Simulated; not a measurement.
# TiO2: interstitial Cu

What does interstitial Cu do to the electrons of TiO2 (P4_2/mnm host)? The defect is relaxed in a supercell and its densities are compared with the perfect crystal's.

Method: DFT PBE, scalar-relativistic, plane waves, PAW.

**1. Starting point**

It takes space group P4_2/mnm (No. 136, tetragonal). The conventional cell has a = 4.592 Å, b = 4.592 Å, c = 2.957 Å, α = 90.00°, β = 90.00°, γ = 90.00°. Around Ti (site symmetry mmm) lie 6 O at 1.95 to 1.98 Å. Around O (site symmetry m2m) lie 3 Ti at 1.95 to 1.98 Å.

Structure file:

```cif
data_structure
_symmetry_space_group_name_H-M 'P4_2/mnm'
_symmetry_Int_Tables_number 136
_cell_length_a 4.5922
_cell_length_b 4.5922
_cell_length_c 2.9574
_cell_angle_alpha 90.000
_cell_angle_beta 90.000
_cell_angle_gamma 90.000
_cell_volume 62.37
loop_
_atom_site_label
_atom_site_type_symbol
_atom_site_symmetry_multiplicity
_atom_site_Wyckoff_symbol
_atom_site_fract_x
_atom_site_fract_y
_atom_site_fract_z
_atom_site_occupancy
Ti1 Ti 2 a 0.00000 0.00000 0.00000 1
O1 O 4 f 0.30496 0.30496 0.00000 1
```

The runs take a perfect supercell of 48 atoms; the defect goes to fractional position (0.417, 0.417, 0.833).

**2. The perfect supercell**

Input file input.yaml:

```yaml
crystal:
  lattice:
    - [-4.5922, -4.5922, 2.9574]
    - [-4.5922, 4.5922, 2.9574]
    - [-9.1844, 0.0, -5.9148]
  atoms:
    - { symbol: Ti, position: [0.0, 0.0, 0.0] }
    - { symbol: Ti, position: [0.25, 0.25, 0.75] }
    - { symbol: Ti, position: [0.5, 0.5, 0.0] }
    - { symbol: Ti, position: [0.5, 0.5, 0.5] }
    - { symbol: Ti, position: [0.75, 0.75, 0.25] }
    - { symbol: Ti, position: [0.75, 0.75, 0.75] }
    - { symbol: Ti, position: [0.0, 0.0, 0.5] }
    - { symbol: Ti, position: [0.25, 0.25, 0.25] }
    - { symbol: Ti, position: [0.0, 0.5, 0.0] }
    - { symbol: Ti, position: [0.25, 0.75, 0.75] }
    - { symbol: Ti, position: [0.5, 0.0, 0.5] }
    - { symbol: Ti, position: [0.5, 0.0, 0.0] }
    - { symbol: Ti, position: [0.75, 0.25, 0.75] }
    - { symbol: Ti, position: [0.75, 0.25, 0.25] }
    - { symbol: Ti, position: [0.0, 0.5, 0.5] }
    - { symbol: Ti, position: [0.25, 0.75, 0.25] }
    - { symbol: O, position: [0.77128, 0.07624, 0.92376] }
    - { symbol: O, position: [0.02128, 0.32624, 0.67376] }
    - { symbol: O, position: [0.27128, 0.57624, 0.92376] }
    - { symbol: O, position: [0.27128, 0.57624, 0.42376] }
    - { symbol: O, position: [0.52128, 0.82624, 0.17376] }
    - { symbol: O, position: [0.52128, 0.82624, 0.67376] }
    - { symbol: O, position: [0.77128, 0.07624, 0.42376] }
    - { symbol: O, position: [0.02128, 0.32624, 0.17376] }
    - { symbol: O, position: [0.17376, 0.97872, 0.82624] }
    - { symbol: O, position: [0.42376, 0.22872, 0.57624] }
    - { symbol: O, position: [0.67376, 0.47872, 0.82624] }
    - { symbol: O, position: [0.67376, 0.47872, 0.32624] }
    - { symbol: O, position: [0.92376, 0.72872, 0.07624] }
    - { symbol: O, position: [0.92376, 0.72872, 0.57624] }
    - { symbol: O, position: [0.17376, 0.97872, 0.32624] }
    - { symbol: O, position: [0.42376, 0.22872, 0.07624] }
    - { symbol: O, position: [0.97872, 0.67376, 0.82624] }
    - { symbol: O, position: [0.22872, 0.92376, 0.57624] }
    - { symbol: O, position: [0.47872, 0.17376, 0.32624] }
    - { symbol: O, position: [0.47872, 0.17376, 0.82624] }
    - { symbol: O, position: [0.72872, 0.42376, 0.57624] }
    - { symbol: O, position: [0.72872, 0.42376, 0.07624] }
    - { symbol: O, position: [0.97872, 0.67376, 0.32624] }
    - { symbol: O, position: [0.22872, 0.92376, 0.07624] }
    - { symbol: O, position: [0.07624, 0.27128, 0.92376] }
    - { symbol: O, position: [0.32624, 0.52128, 0.67376] }
    - { symbol: O, position: [0.57624, 0.77128, 0.92376] }
    - { symbol: O, position: [0.57624, 0.77128, 0.42376] }
    - { symbol: O, position: [0.82624, 0.02128, 0.17376] }
    - { symbol: O, position: [0.82624, 0.02128, 0.67376] }
    - { symbol: O, position: [0.07624, 0.27128, 0.42376] }
    - { symbol: O, position: [0.32624, 0.52128, 0.17376] }
basis:
  ecutwfc: 420
  fft_grid_basis: typed
kpoints:
  mp_grid: { grid: [2, 2, 1] }
hamiltonian:
  xc: pbe
  pseudopotentials: { kind: paw }
scf:
  occupations: { method: gaussian, width: 0.05 }
output:
  forces: true
  stress: false
  eigenvalues: true
  bader: false
  write_density: true
  volumetric_format: npy
```

Command:

```console
> dft run input.yaml --threads 4 --pin off --max-ram 10240MiB --backend cpu --events-out ev --progress --plain --runs-dir out
```

Log, cut to the lines that bear on the results:

```text
Warning: RAYON_NUM_THREADS=4 ignored (pool sized by the plan → 4); use --threads N
[...]
Pseudopotentials: kind: paw
Pseudopotential: Ti, paw, valence charge 12, recommended cutoff 420 eV (normal), Ti.paw
Pseudopotential: O, paw, valence charge 6, recommended cutoff 420 eV (normal), O.paw
Functional definition: PBE
[...]
Crystal: 48 atoms, lattice volume = 498.932 Å³
Basis set: ecut = 420 eV, 9765 PW (Γ), exchange–correlation on 96×96×150 points (8 copies of the dense FFT grid, shifted against one another)
Bands: 240, of which v1, the nominal top of the filled ones, is band 192 counted from 1 (191 counted from 0)
Symmetry: 32 space group operations
Space group: P42/mnm (ITA 136), of the structure as read, at distance tolerance 7.9e-5 Å
[...]
SCF iter   7: F=-58218.041797 eV  HF=-58218.041797 eV  |F-HF|=6.89e-8  |Δ(HF+E_count)|=   8.25e-7  Δρ=3.67e-6  dr2=6.62e-8  ethr=2.60e-11  ⟨swp⟩=5.0  Hψ=2741  notcnv=0
[...]
SCF converged after 7 iterations
Free energy (F): -58218.041797 eV
[...]
E sigma→0 (E₀):  -58218.041797 eV
Fermi energy:    10.097296 eV
[...]
--- Forces (eV/Å), atoms counted from 1 ---
  atom   1  Ti     0.00000000    -0.00000000     0.00000000
  atom   2  Ti     0.00000000     0.00000000    -0.00000000
  atom   3  Ti    -0.00000000     0.00000000     0.00000000
  atom   4  Ti     0.00000000     0.00000000    -0.00000000
  atom   5  Ti     0.00000000     0.00000000    -0.00000000
  atom   6  Ti    -0.00000000    -0.00000000    -0.00000000
  atom   7  Ti    -0.00000000    -0.00000000     0.00000000
  atom   8  Ti    -0.00000000    -0.00000000     0.00000000
[...]
--- Band table (eV) ---
[...]
```

It took 11 s on 4 threads of Arm Neoverse N1, shared host; peak memory 1.8 GiB.

**3. Relaxing the defect cell**

Atoms within 3.2 Å of the site are nudged at random by about 0.03 Å, and the nearest get small starting moments, so that symmetry and spin can break.

Input file input.yaml:

```yaml
crystal:
  lattice:
    - [-4.5922, -4.5922, 2.9574]
    - [-4.5922, 4.5922, 2.9574]
    - [-9.1844, 0.0, -5.9148]
  atoms:
    - { symbol: Ti, position: [0.0, 0.0, 0.0] }
    - { symbol: Ti, position: [0.2549802497, 0.244763451, 0.7420444406] }
    - { symbol: Ti, position: [0.5058749055, 0.4978568189, 0.0004723058] }
    - { symbol: Ti, position: [0.5, 0.5, 0.5] }
    - { symbol: Ti, position: [0.75, 0.75, 0.25] }
    - { symbol: Ti, position: [0.75, 0.75, 0.75] }
    - { symbol: Ti, position: [0.0, 0.0, 0.5] }
    - { symbol: Ti, position: [0.25, 0.25, 0.25] }
    - { symbol: Ti, position: [0.0015264147, 0.5003371659, 0.0011456608] }
    - { symbol: Ti, position: [0.2538665278, 0.7438340797, 0.7516445241] }
    - { symbol: Ti, position: [0.5, 0.0, 0.5] }
    - { symbol: Ti, position: [0.5047676431, 0.0063509286, -3.47617e-05] }
    - { symbol: Ti, position: [0.7468364159, 0.2439184684, 0.7478058598] }
    - { symbol: Ti, position: [0.75, 0.25, 0.25] }
    - { symbol: Ti, position: [0.0, 0.5, 0.5] }
    - { symbol: Ti, position: [0.25, 0.75, 0.25] }
    - { symbol: O, position: [0.77128, 0.07624, 0.92376] }
    - { symbol: O, position: [0.02128, 0.32624, 0.67376] }
    - { symbol: O, position: [0.2765493482, 0.5749935536, 0.9234534358], spin: 0.5 }
    - { symbol: O, position: [0.27128, 0.57624, 0.42376] }
    - { symbol: O, position: [0.52128, 0.82624, 0.17376] }
    - { symbol: O, position: [0.5240414162, 0.8255937379, 0.6728773625] }
    - { symbol: O, position: [0.77128, 0.07624, 0.42376] }
    - { symbol: O, position: [0.02128, 0.32624, 0.17376] }
    - { symbol: O, position: [0.17376, 0.97872, 0.82624] }
    - { symbol: O, position: [0.42376, 0.22872, 0.57624] }
    - { symbol: O, position: [0.6724238465, 0.4810907077, 0.8291192957], spin: 0.5 }
    - { symbol: O, position: [0.67376, 0.47872, 0.32624] }
    - { symbol: O, position: [0.92376, 0.72872, 0.07624] }
    - { symbol: O, position: [0.92376, 0.72872, 0.57624] }
    - { symbol: O, position: [0.17376, 0.97872, 0.32624] }
    - { symbol: O, position: [0.4222287514, 0.2347070894, 0.0746283166] }
    - { symbol: O, position: [0.97872, 0.67376, 0.82624] }
    - { symbol: O, position: [0.22872, 0.92376, 0.57624] }
    - { symbol: O, position: [0.47872, 0.17376, 0.32624] }
    - { symbol: O, position: [0.4754873334, 0.1737482108, 0.8309059206], spin: 0.5 }
    - { symbol: O, position: [0.7272897968, 0.4210579933, 0.5719014193] }
    - { symbol: O, position: [0.72872, 0.42376, 0.07624] }
    - { symbol: O, position: [0.97872, 0.67376, 0.32624] }
    - { symbol: O, position: [0.22872, 0.92376, 0.07624] }
    - { symbol: O, position: [0.0765133323, 0.2745853114, 0.9216293004] }
    - { symbol: O, position: [0.3270190843, 0.5197773732, 0.6707492833], spin: 0.5 }
    - { symbol: O, position: [0.57624, 0.77128, 0.92376] }
    - { symbol: O, position: [0.57624, 0.77128, 0.42376] }
    - { symbol: O, position: [0.82624, 0.02128, 0.17376] }
    - { symbol: O, position: [0.82624, 0.02128, 0.67376] }
    - { symbol: O, position: [0.07624, 0.27128, 0.42376] }
    - { symbol: O, position: [0.32624, 0.52128, 0.17376] }
    - { symbol: Cu, position: [0.4069249528, 0.4120519772, 0.8364841337], spin: 0.5 }
magnetization:
  spin_polarized: true
basis:
  ecutwfc: 420
  fft_grid_basis: typed
kpoints:
  mp_grid: { grid: [2, 2, 1] }
hamiltonian:
  xc: pbe
  pseudopotentials: { kind: paw }
scf:
  occupations: { method: gaussian, width: 0.05 }
output:
  forces: true
  stress: false
  eigenvalues: false
  bader: false
  write_density: false
  volumetric_format: npy
  populations: true
relax:
  adjacent_minimum: "off"
  max_steps: 30
  f_tol: 0.05
```

Command:

```console
> dft run input.yaml --threads 4 --pin off --max-ram 10240MiB --backend cpu --events-out ev --progress --plain --runs-dir out
```

Log:

```text
settings of this run that can trade accuracy for cost: output.eigenvalues: false. Do not mix this run's numbers with those of runs without the same settings; the input reference describes each key
Warning: RAYON_NUM_THREADS=4 ignored (pool sized by the plan → 4); use --threads N
Engine: dft, aarch64-unknown-linux-gnu
[... 3 set-up lines as earlier in the session ...]
Pseudopotential: Cu, paw, valence charge 19, recommended cutoff 420 eV (normal), Cu.paw
[... 1 set-up line as earlier in the session ...]
  parameter kappa = 0.804
  parameter beta = 0.06672455060314922
  exchange = pbe_x(kappa = kappa, mu = beta*pi^2/3)
  correlation = pbe_c(beta = beta)
Crystal: 49 atoms, lattice volume = 498.932 Å³
Basis set: ecut = 420 eV, 9765 PW (Γ), exchange–correlation on 96×96×150 points (8 copies of the dense FFT grid, shifted against one another)
Bands: 252, of which v1, the nominal top of the filled ones, is band 202 counted from 1 (201 counted from 0)
Symmetry: 1 space group operations
Space group: P1 (ITA 1), of the structure as read, at distance tolerance 7.9e-5 Å
Magnetic group: BNS 1.1 (UNI 1), of the structure as read, at distance tolerance 7.9e-5 Å
k-points: 4
Non-local potential: Ti, projectors of the file, l = 0: 3, l = 1: 2, l = 2: 3, l = 3: 1
Non-local potential: O, projectors of the file, l = 0: 2, l = 1: 2, l = 2: 1
Non-local potential: Cu, projectors of the file, l = 0: 3, l = 1: 2, l = 2: 3, l = 3: 1
PAW form: soft (Blöchl's): semilocal exchange-correlation on the pseudo side does not see the compensation charge
PAW one-centre angular grid: Ti, 590 points (default); XC on 64 Gauss nodes
PAW one-centre angular grid: O, 110 points (default); XC on 64 Gauss nodes
PAW one-centre angular grid: Cu, 590 points (default); XC on 64 Gauss nodes
Initial density: superposition of atomic densities (chi_scale 0.1, normalization cell, long waves kept (reshape's long-wave potential 0.46 eV rms))
Starting moments: Σ|m| = 2.5 μB on 5 of 49 sites
Initial wavefunctions: pseudopotential atomic-orbital guess
Functional: x = pbe(κ = 0.804, μ = 0.2195149727645171), c = pbe(β = 0.06672455060314922)
SCF iter   1: F=—  HF=-64829.927234 eV  |F-HF|=—  |Δ(HF+E_count)|=         —  Δρ=3.63e-2 (↑3.58e-2 ↓3.63e-2)  dr2=2.87e1  dr2_m=5.48e-1  M=0.161 μB ∫|m|=0.645 μB  β_m=0.30  ethr=3.10e-3  ⟨swp⟩=5.0  Hψ=6530  notcnv=0  defer=25
Mixer restart at iter 1: flushing history
preconditioner: auto → Kerker (q_TF=auto, 2.633 Å⁻¹)  [metal: Δε(μ)=0.041 eV  Ē_g=9.681 eV  σ=0.050 eV  W_gap=0.43  n_scr=144 (ndim 8)  ℏωp=27.2 eV  f_vac=0.000  D(μ)=9.06/eV (n_scr^D=44)]
spin=Collinear: Kerker preconditioning applied to the charge; magnetization (m = ρ↑ − ρ↓) channel mixes plain (no charge-response kernel on spin).
SCF iter   2: F=—  HF=-64830.982471 eV  |F-HF|=—  |Δ(HF+E_count)|=    1.06e0  Δρ=2.47e-2 (↑2.14e-2 ↓2.47e-2)  dr2=1.22e1  dr2_m=3.41e-1  M=0.124 μB ∫|m|=0.478 μB  β_m=0.44  ethr=3.10e-3  ⟨swp⟩=2.0  Hψ=4002  notcnv=0  defer=326
SCF iter   3: F=—  HF=-64837.092612 eV  |F-HF|=—  |Δ(HF+E_count)|=    6.11e0  Δρ=1.65e-2 (↑1.37e-2 ↓1.65e-2)  dr2=7.44e0  dr2_m=9.71e-2  M=0.036 μB ∫|m|=0.236 μB  β_m=0.51  ethr=3.03e-3  ⟨swp⟩=2.0  Hψ=2906  notcnv=0  defer=326
SCF iter   4: F=—  HF=-64838.841431 eV  |F-HF|=—  |Δ(HF+E_count)|=    1.75e0  Δρ=1.04e-2 (↑1.04e-2 ↓1.04e-2)  dr2=2.79e0  dr2_m=5.02e-3  M=0.023 μB ∫|m|=0.098 μB  β_m=0.52  ethr=1.85e-3  ⟨swp⟩=2.0  Hψ=3959  notcnv=0  defer=322
SCF iter   5: F=—  HF=-64838.257985 eV  |F-HF|=—  |Δ(HF+E_count)|=   5.83e-1  Δρ=5.10e-3 (↑5.10e-3 ↓4.98e-3)  dr2=1.24e0  dr2_m=2.34e-3  M=0.004 μB ∫|m|=0.046 μB  β_m=0.56  ethr=6.91e-4  ⟨swp⟩=2.0  Hψ=3965  notcnv=0  defer=333
SCF iter   6: F=—  HF=-64838.436155 eV  |F-HF|=—  |Δ(HF+E_count)|=   1.78e-1  Δρ=4.50e-3 (↑4.50e-3 ↓4.50e-3)  dr2=6.33e-1  dr2_m=1.07e-3  M=0.010 μB ∫|m|=0.040 μB  β_m=0.57  ethr=3.07e-4  ⟨swp⟩=2.5  Hψ=3737  notcnv=0  defer=333
[... 135 lines left out ...]
    - { symbol: O, position: [0.27008530791021984, 0.5746946685341513, 0.42345880478454595] }
    - { symbol: O, position: [0.5212915316034382, 0.8243670813167261, 0.17530938252500222] }
    - { symbol: O, position: [0.5181184605580923, 0.8254552790160671, 0.6757073449404631] }
    - { symbol: O, position: [0.7723304966042631, 0.07446879110961281, 0.42541246278249994] }
    - { symbol: O, position: [0.024013189108447016, 0.3239466411103088, 0.17461869793943138] }
    - { symbol: O, position: [0.16124690371618441, 0.9792345985767135, 0.8263394512826394] }
    - { symbol: O, position: [0.4263323976404523, 0.2274260359211992, 0.5743741526576654] }
    - { symbol: O, position: [0.690412961008815, 0.4724699940919641, 0.8293636481008717] }
    - { symbol: O, position: [0.6756324772850579, 0.4777409458838147, 0.325848286668423] }
    - { symbol: O, position: [0.9212465299085948, 0.7301910396126454, 0.0765404020436497] }
    - { symbol: O, position: [0.9239274657393245, 0.7256378409659844, 0.5751372883476443] }
    - { symbol: O, position: [0.1755038065378752, 0.9765468043992911, 0.32595624126708933] }
    - { symbol: O, position: [0.42516106495670597, 0.23027573864018389, 0.07571181717297684] }
    - { symbol: O, position: [0.9755559750676998, 0.6716016618176762, 0.8281910700208215] }
    - { symbol: O, position: [0.22746024831910583, 0.9305967013136948, 0.5732971571749377] }
    - { symbol: O, position: [0.4795458537618986, 0.17278967572825624, 0.32664304148248574] }
    - { symbol: O, position: [0.4795392876397698, 0.15448042234826276, 0.8235723336964833] }
    - { symbol: O, position: [0.724590782301245, 0.42027686154529764, 0.5787019517272981] }
    - { symbol: O, position: [0.7293762363153358, 0.4240736282698478, 0.0802682000366729] }
    - { symbol: O, position: [0.9774652559079493, 0.6753261632108476, 0.32422709069658084] }
    - { symbol: O, position: [0.22820120972408173, 0.9232884159641871, 0.07655219093911617] }
    - { symbol: O, position: [0.07839425154214563, 0.2738792036571722, 0.9220943132906511] }
    - { symbol: O, position: [0.3122904549975364, 0.5293122991011837, 0.6674937566713465] }
    - { symbol: O, position: [0.5810955346772776, 0.7716342496125167, 0.924724263817306] }
    - { symbol: O, position: [0.5766526332587402, 0.7703629498637842, 0.424422214050614] }
    - { symbol: O, position: [0.8243790867962965, 0.022572247613480326, 0.1756778956708166] }
    - { symbol: O, position: [0.8322496441784045, 0.015512689074077018, 0.6740473385967403] }
    - { symbol: O, position: [0.07360685650441726, 0.2714148036486887, 0.4225289894831158] }
    - { symbol: O, position: [0.32677752404334204, 0.5204784427471415, 0.1785978186687467] }
    - { symbol: Cu, position: [0.4372128425904294, 0.43483207198155666, 0.8133651624489793] }
--- Löwdin populations: 49 sites ---
  site symbol       q [e]    m [muB]
     0     Ti     10.6545     0.0195
     1     Ti     10.7110     0.0190
     2     Ti     10.7058     0.0353
     3     Ti     10.6538     0.0230
     4     Ti     10.6521     0.0249
     5     Ti     10.6564     0.0398
     6     Ti     10.6530     0.0450
     7     Ti     10.6518     0.0453
     8     Ti     10.6537     0.0237
     9     Ti     10.7095     0.0242
    10     Ti     10.6538     0.0294
    11     Ti     10.6557     0.0297
    12     Ti     10.7055     0.0265
    13     Ti     10.6503     0.0288
    14     Ti     10.6512     0.0305
    15     Ti     10.6538     0.0346
    16      O      6.6344    -0.0020
    17      O      6.6163    -0.0019
    18      O      6.7264    -0.0022
    19      O      6.6384    -0.0026
    20      O      6.6451    -0.0022
    21      O      6.6744    -0.0026
    22      O      6.6364    -0.0027
    23      O      6.6526    -0.0024
    24      O      6.6213    -0.0014
    25      O      6.6327    -0.0016
    26      O      6.7260    -0.0028
    27      O      6.6431    -0.0018
    28      O      6.6370    -0.0020
    29      O      6.6547    -0.0032
    30      O      6.6351    -0.0034
    31      O      6.6742    -0.0032
    32      O      6.6276    -0.0021
    33      O      6.6299    -0.0022
    34      O      6.6484    -0.0027
    35      O      6.7301    -0.0019
    36      O      6.6704    -0.0022
    37      O      6.6294    -0.0023
    38      O      6.6376    -0.0025
    39      O      6.6510    -0.0022
    40      O      6.6691    -0.0016
    41      O      6.7290    -0.0017
    42      O      6.6344    -0.0027
    43      O      6.6494    -0.0020
    44      O      6.6388    -0.0018
    45      O      6.6332    -0.0028
    46      O      6.6445    -0.0034
    47      O      6.6270    -0.0029
    48     Cu     18.0619    -0.0011
  spilling = 0.003395 (of n_electrons = 403.000000)
settings of this run that can trade accuracy for cost: output.eigenvalues: false. Do not mix this run's numbers with those of runs without the same settings; the input reference describes each key
```

Wall time 12 min (4 threads of Arm Neoverse N1, shared host); peak memory 2.8 GiB.

| step | energy from step 1 (eV) | largest force component (eV/Å) |
| --- | --- | --- |
| 1 | 0.000 | 3.564 |
| 2 | -1.287 | 1.818 |
| 3 | -1.810 | 1.158 |
| 4 | -1.977 | 0.387 |
| 5 | -2.022 | 0.116 |
| 6 | -2.025 | 0.029 |

(Part 1 of 4 ends here.)
